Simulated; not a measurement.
# Bi⁺ in [Hg] 6p2: an all-electron calculation

What are the levels of the bismuth ion Bi+, how large are its shells, and how does its energy divide?

Program: a radial shooting solver on a logarithmic mesh, Libxc functionals. Level of theory: scalar-relativistic Kohn-Sham, r2SCAN, spin-polarised, spherical densities, finite nucleus; open shells are filled with parallel spins first. These are calculated values, not measurements, unless marked.

## 1. Starting point

```
element            : bismuth (Z = 83)
charge             : +1
electrons          : 82
configuration      : [Hg] 6p2
nuclear rms radius : 5.5211 fm
```

Outer shells as boxes (Hund's rule):

Bi⁺
```
[Hg] core
6p [↑ ][↑ ][  ]
```

## 2. The run

The run's settings:

```text
Z 83
configuration [Hg] 6p2 7s0 5f0 6d0 7p0
relativity scalar-relativistic
functional r2scan,r2scan
spin polarised
nucleus finite rms 5.5211 fm
c 137.035999084
```

Command:

```bash
$ python run_ks.py task.json out
```

The same process makes all the runs of this session.

Q: Predict the outcome of this run.

As calculated:

| quantity | value |
| --- | --- |
| total energy | -21526.5484 hartree |
| exchange-correlation share of it | 1.83 % |
| −T/E | 1.1335 |
| highest occupied level | 6p up, -12.354 eV |
| most extended occupied level | 6p up, <r> = 2.76 bohr |
| radius at density 0.001 e/bohr³ | 4.31 bohr |
| maxima of the radial density | 4 |
| ionisation energy, NIST | 16.703 (exp.) eV |

**Reading.** The radial density shows 4 maxima for 6 occupied principal shells; where shells overlap, one shows as a shoulder or not at all. −T/E is 1.133: with relativity the kinetic term as defined here no longer equals −E. Minus the highest eigenvalue, 12.354 eV, is 74 % of the tabulated ionisation energy (16.703 eV); the potential of a semilocal functional falls off too fast, so its top eigenvalue is too shallow. Open shells are spherical and high-spin; term and fine-structure splittings are not resolved. Spin-orbit splitting is averaged out at the scalar-relativistic level.

**Sources of the measured values.**

From NIST: ionisation energy of Bi⁺ 16.703 ± 0.004 eV.

Run time: the run behind this needed 0.31 s on one thread (processor not recorded).
